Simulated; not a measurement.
# C3H4F4O: single points with varied inputs, part 2 of 2

Gaussian basis; the settings change from run to run. Earlier steps stand in the parts before.

**6. RPA/aug-pcseg-2**

Options: atoms shaken by 0.15 Å, density fitting with cc-pVTZ-jkfit, correlated electrons set to all.

Input file in.yaml:

```yaml
crystal:
  periodic: [false, false, false]
  atoms:
    - {symbol: F, position_ang: [1.944002, -0.681282, 1.631858]}
    - {symbol: C, position_ang: [1.569594, 0.286401, 0.893827]}
    - {symbol: O, position_ang: [0.997730, 0.150638, -0.534259]}
    - {symbol: C, position_ang: [-0.289285, -0.909100, -0.234943]}
    - {symbol: C, position_ang: [-1.480846, 0.131051, -0.811022]}
    - {symbol: F, position_ang: [-1.387218, 1.290275, -0.025291]}
    - {symbol: F, position_ang: [-1.166974, 0.303080, -1.880774]}
    - {symbol: F, position_ang: [-2.563842, -0.323865, -0.724445]}
    - {symbol: H, position_ang: [0.913402, 0.734760, 1.258536]}
    - {symbol: H, position_ang: [2.291429, 0.835968, 0.138522]}
    - {symbol: H, position_ang: [-0.428501, -1.763896, -0.962610]}
    - {symbol: H, position_ang: [-0.678399, -1.325896, 0.925056]}
basis:
  gaussian: {orbitals: aug-pcseg-2, fitting: {mean_field: cc-pVTZ-jkfit}}
hamiltonian: {xc: {name: PBE}}
correlation: {method: rpa, electrons: all}
```

On the command line:

```console
> dft run in.yaml --threads 4 --pin off --events-out ev --progress --plain --max-ram 11315MiB
```

Log:

```text
Functional definition: PBE
  name "PBE"
  cite "Perdew, Burke & Ernzerhof, Phys. Rev. Lett. 77, 3865 (1996) doi:10.1103/PhysRevLett.77.3865"
  parent pbe
  parameter kappa = 0.804
  parameter beta = 0.06672455060314922
  exchange = pbe_x(kappa = kappa, mu = beta*pi^2/3)
  correlation = pbe_c(beta = beta)
752 factors; integrals over basis functions are off by at most 8.1e-1 eV
mean field evaluation 1: about -16065.5050 eV, gradient 6.7e1 eV
mean field evaluation 2: about -16065.5010 eV, gradient 6.7e1 eV
mean field evaluation 4: about -16071.9338 eV, gradient 3.5e1 eV
mean field evaluation 8: about -16074.0822 eV, gradient 2.9e-1 eV
mean field evaluation 16: about -16074.0825 eV, gradient 2.4e-4 eV
mean field -16074.08248933 eV, -590.7116360784 hartree, gradient 7.0e-6 eV, S^2 0.000000; 0 other end points of the search recorded, 0 dependent functions left out
reference -16010.82395952 eV, -588.3869279862 hartree; 33, 33 occupied and 427, 427 virtual orbitals, 752 factors
Total energy: -16084.06735900 eV, -591.0785732707 hartree
```

It took 3.3 s on 4 threads of AMD EPYC 9R45, shared host; peak memory 1.2 GiB.

**7. r2SCANh/cc-pVTZ**

Options: atoms shaken by 0.08 Å.

Input file in.yaml:

```yaml
crystal:
  periodic: [false, false, false]
  atoms:
    - {symbol: F, position_ang: [1.867317, -0.730019, 1.623952]}
    - {symbol: C, position_ang: [1.527527, 0.326307, 0.665553]}
    - {symbol: O, position_ang: [0.957223, -0.159947, -0.404247]}
    - {symbol: C, position_ang: [-0.378522, -0.749915, -0.087857]}
    - {symbol: C, position_ang: [-1.309917, 0.313636, -0.721857]}
    - {symbol: F, position_ang: [-1.352549, 1.317917, -0.088853]}
    - {symbol: F, position_ang: [-1.185772, 0.643956, -1.998599]}
    - {symbol: F, position_ang: [-2.477139, -0.364232, -0.526954]}
    - {symbol: H, position_ang: [0.865620, 0.948014, 1.238664]}
    - {symbol: H, position_ang: [2.553051, 0.880651, 0.354738]}
    - {symbol: H, position_ang: [-0.397791, -1.559541, -0.876028]}
    - {symbol: H, position_ang: [-0.493292, -0.935800, 0.754897]}
basis:
  gaussian: {orbitals: cc-pVTZ}
hamiltonian: {xc: {name: r2SCANh}}
```

The command is unchanged.

Log, shortened:

```text
Functional definition: r2SCANh
  name "r2SCANh"
  cite "Bursch, Neugebauer, Ehlert & Grimme, J. Chem. Phys. 156, 134105 (2022) doi:10.1063/5.0086040"
  cite "Furness, Kaplan, Ning, Perdew & Sun, J. Phys. Chem. Lett. 11, 8208 (2020) doi:10.1021/acs.jpclett.0c02405"
  cite "Furness, Kaplan, Ning, Perdew & Sun, J. Phys. Chem. Lett. 11, 9248 (2020) doi:10.1021/acs.jpclett.0c03077"
  parent r2scan
[...]
1483 factors; their error is unknown
[...]
mean field -16086.02819428 eV, -591.1506326384 hartree, gradient 3.5e-5 eV, S^2 0.000000; 0 other end points of the search recorded, 0 dependent functions left out
reference -16086.02820208 eV, -591.1506329249 hartree; 33, 33 occupied and 263, 263 virtual orbitals, 1483 factors
Total energy: -16086.02820208 eV, -591.1506329249 hartree
```

Run time: 2.1 s. Hardware: 4 threads of AMD EPYC 9R45, shared host; peak memory 0.73 GiB.

**8. r2SCAN/cc-pVDZ**

This run has D3(BJ) dispersion, the search for lower states set to light.

Input file in.yaml:

```yaml
crystal:
  periodic: [false, false, false]
  atoms:
    - {symbol: F, position_ang: [1.922352, -0.685582, 1.578390]}
    - {symbol: C, position_ang: [1.556374, 0.323613, 0.714845]}
    - {symbol: O, position_ang: [0.982209, -0.201184, -0.418760]}
    - {symbol: C, position_ang: [-0.309399, -0.723417, -0.250252]}
    - {symbol: C, position_ang: [-1.364184, 0.271683, -0.689857]}
    - {symbol: F, position_ang: [-1.320854, 1.397806, 0.035680]}
    - {symbol: F, position_ang: [-1.224301, 0.616689, -1.969007]}
    - {symbol: F, position_ang: [-2.581166, -0.263561, -0.537394]}
    - {symbol: H, position_ang: [0.875802, 0.980848, 1.265515]}
    - {symbol: H, position_ang: [2.459478, 0.846701, 0.399323]}
    - {symbol: H, position_ang: [-0.407464, -1.609362, -0.879743]}
    - {symbol: H, position_ang: [-0.511947, -1.009431, 0.785261]}
basis:
  gaussian: {orbitals: cc-pVDZ}
hamiltonian: {xc: {name: r2SCAN}, dispersion: d3bj}
scf: {lower_state_search: light}
```

The command is unchanged.

Log, shortened:

```text
Warning: the engine holds no damping parameters fitted to this dispersion correction and functional, so the run takes those fitted to r2scan beside the three-body term, which d3bj leaves out (hamiltonian.dispersion, under Limitations)
Functional definition: r2SCAN
  name "r2SCAN"
  cite "Furness, Kaplan, Ning, Perdew & Sun, J. Phys. Chem. Lett. 11, 8208 (2020) doi:10.1021/acs.jpclett.0c02405"
  cite "Furness, Kaplan, Ning, Perdew & Sun, J. Phys. Chem. Lett. 11, 9248 (2020) doi:10.1021/acs.jpclett.0c03077"
  parent r2scan
[...]
1451 factors; their error is unknown
[...]
mean field -16084.19193916 eV, -591.0831515073 hartree, gradient 6.2e-5 eV, S^2 0.000000; 0 other end points of the search recorded, 0 dependent functions left out
reference -16084.19194619 eV, -591.0831517657 hartree; 33, 33 occupied and 99, 99 virtual orbitals, 1451 factors
Total energy: -16084.25145561 eV, -591.0853386966 hartree
```

Run time: 0.85 s. Hardware: 4 threads of AMD EPYC 9R45, shared host.

**9. BHLYP/x2c-TZVPPall**

Options: high accuracy.

in.yaml, as its differences from that of step 8:

```diff
@@ -16,4 +16,5 @@
 basis:
-  gaussian: {orbitals: cc-pVDZ}
-hamiltonian: {xc: {name: r2SCAN}, dispersion: d3bj}
-scf: {lower_state_search: light}
+  gaussian: {orbitals: x2c-TZVPPall}
+hamiltonian: {xc: {name: BHLYP}}
+accuracy: high
+output: {forces: true}
```

Same command.

Log, shortened:

```text
Functional definition: BHLYP
  name "BHLYP"
  cite "Becke, J. Chem. Phys. 98, 1372 (1993) doi:10.1063/1.464304"
  cite "Becke, Phys. Rev. A 38, 3098 (1988) doi:10.1103/PhysRevA.38.3098"
  cite "Lee, Yang & Parr, Phys. Rev. B 37, 785 (1988) doi:10.1103/PhysRevB.37.785"
[...]
5453 factors; integrals over basis functions are off by at most 2.9e-8 eV
[...]
mean field -16103.03103351 eV, -591.7754754551 hartree, gradient 3.7e-8 eV, S^2 0.000000; 0 other end points of the search recorded, 0 dependent functions left out
[...]
reference -16103.03106132 eV, -591.7754764769 hartree; 33, 33 occupied and 271, 271 virtual orbitals, 5453 factors
Total energy: -16103.03106132 eV, -591.7754764769 hartree
Relativity: scalar
Atom 0 at     1.922352    -0.685582     1.578390 Å, force    -0.129231     0.268752    -0.280413 eV/Å
Atom 1 at     1.556374     0.323613     0.714845 Å, force     0.149048     0.151720     0.031947 eV/Å
Atom 2 at     0.982209    -0.201184    -0.418760 Å, force    -0.216587    -0.004171     0.397905 eV/Å
Atom 3 at    -0.309399    -0.723417    -0.250252 Å, force    -0.037665    -0.217362    -0.014510 eV/Å
Atom 4 at    -1.364184     0.271683    -0.689857 Å, force    -0.150258     0.159076    -0.085145 eV/Å
Atom 5 at    -1.320854     1.397806     0.035680 Å, force    -0.048626    -0.438189    -0.305647 eV/Å
Atom 6 at    -1.224301     0.616689    -1.969007 Å, force    -0.096650    -0.121398     0.524226 eV/Å
Atom 7 at    -2.581166    -0.263561    -0.537394 Å, force     0.485480     0.254485    -0.073961 eV/Å
Atom 8 at     0.875802     0.980848     1.265515 Å, force     0.254419    -0.259443    -0.205219 eV/Å
Atom 9 at     2.459478     0.846701     0.399323 Å, force    -0.318629    -0.203757     0.151963 eV/Å
Atom 10 at    -0.407464    -1.609362    -0.879743 Å, force     0.031355     0.301292     0.197965 eV/Å
Atom 11 at    -0.511947    -1.009431     0.785261 Å, force     0.077344     0.108996    -0.339110 eV/Å
Dipole moment:     0.066254    -0.024313     0.121796 e Å
```

It took 12 s on 4 threads of AMD EPYC 9R45, shared host; peak memory 3 GiB.

Largest force 0.553 eV/Å, dipole 0.68 D.

**10. CCSD/STO-3G**

This run has correlated electrons set to outside_noble_gas.

in.yaml, as its differences from that of step 9:

```diff
@@ -16,5 +16,4 @@
 basis:
-  gaussian: {orbitals: x2c-TZVPPall}
-hamiltonian: {xc: {name: BHLYP}}
-accuracy: high
-output: {forces: true}
+  gaussian: {orbitals: STO-3G}
+hamiltonian: {xc: {name: HF}}
+correlation: {method: ccsd, electrons: outside_noble_gas}
```

Same command.

Log, shortened:

```text
Functional definition: HF
  name "HF"
  cite "Fock, Z. Phys. 61, 126 (1930) doi:10.1007/BF01340294"
  parent pbe
[...]
656 factors; integrals over basis functions are off by at most 3.6e-5 eV
[...]
mean field -15797.28772636 eV, -580.5396161574 hartree, gradient 1.8e-6 eV, S^2 0.000000; 0 other end points of the search recorded, 0 dependent functions left out
8 core orbitals not correlated: weight in the atoms' cores, before any rotation towards them, 1.000 or more for the frozen orbitals, at most 0.000 for the correlated occupied ones
reference -15797.28772636 eV, -580.5396161574 hartree; 25, 25 occupied and 11, 11 virtual orbitals, 656 factors
second order -6.52928012 eV of doubles, -0.00000000 eV of singles
cycle   1  -7.69368522 eV  change    -1.2e0 eV  update   9.4e-2
[...]
cycle   7  -8.33799788 eV  change    2.9e-5 eV  update   6.2e-5
Total energy: -15805.62572423 eV, -580.8460319277 hartree
```

Run time: 0.2 s. Hardware: 4 threads of AMD EPYC 9R45, shared host.

T1 0.008.

**11. The runs in one table**

```
             level  charge  multiplicity  geometry  functions  energy (eV)    time
       B97/cc-pVTZ       0             1   relaxed        296   -16091.339   2.5 s
    PBE/cc-pVTZ-DK       0             1    shaken        296   -16092.244   2.1 s
    B97/def2-TZVPD       0             1   relaxed        347   -16092.291     5 s
SVWN5/ANO-RCC-VTZP       0             1   relaxed        296   -15998.672    97 s
   RPA/aug-pcseg-2       0             1    shaken        460   -16084.067   3.3 s
   r2SCANh/cc-pVTZ       0             1    shaken        296   -16086.028   2.1 s
    r2SCAN/cc-pVDZ       0             1   relaxed        132   -16084.251  0.85 s
BHLYP/x2c-TZVPPall       0             1   relaxed        304   -16103.031    12 s
       CCSD/STO-3G       0             1   relaxed         44   -15805.626   0.2 s
```

**12. Outcome**

This closing draws on all 2 parts.

```
                                         quantity                     value
                                             runs                         9
                                         quickest        CCSD/STO-3G, 0.2 s
                                          slowest  SVWN5/ANO-RCC-VTZP, 97 s
spread of total energies, same state and geometry                  297.4 eV
                  dipole, same state and geometry            0.60 to 0.68 D
```

In words: SVWN5/ANO-RCC-VTZP took 483 times as long as CCSD/STO-3G. The jobs differ in tasks and options as well as level. The totals spread over 297 eV; they can't be compared across methods or bases. At the PBE0-D4/def2-TZVP geometry and in the same state, the sound runs without point charges leave forces up to 0.60 eV/Å (SVWN5/ANO-RCC-VTZP), against 6.7 eV/Å where the atoms were moved. At that geometry and state the dipole changes by 12 % between the lowest and highest value.
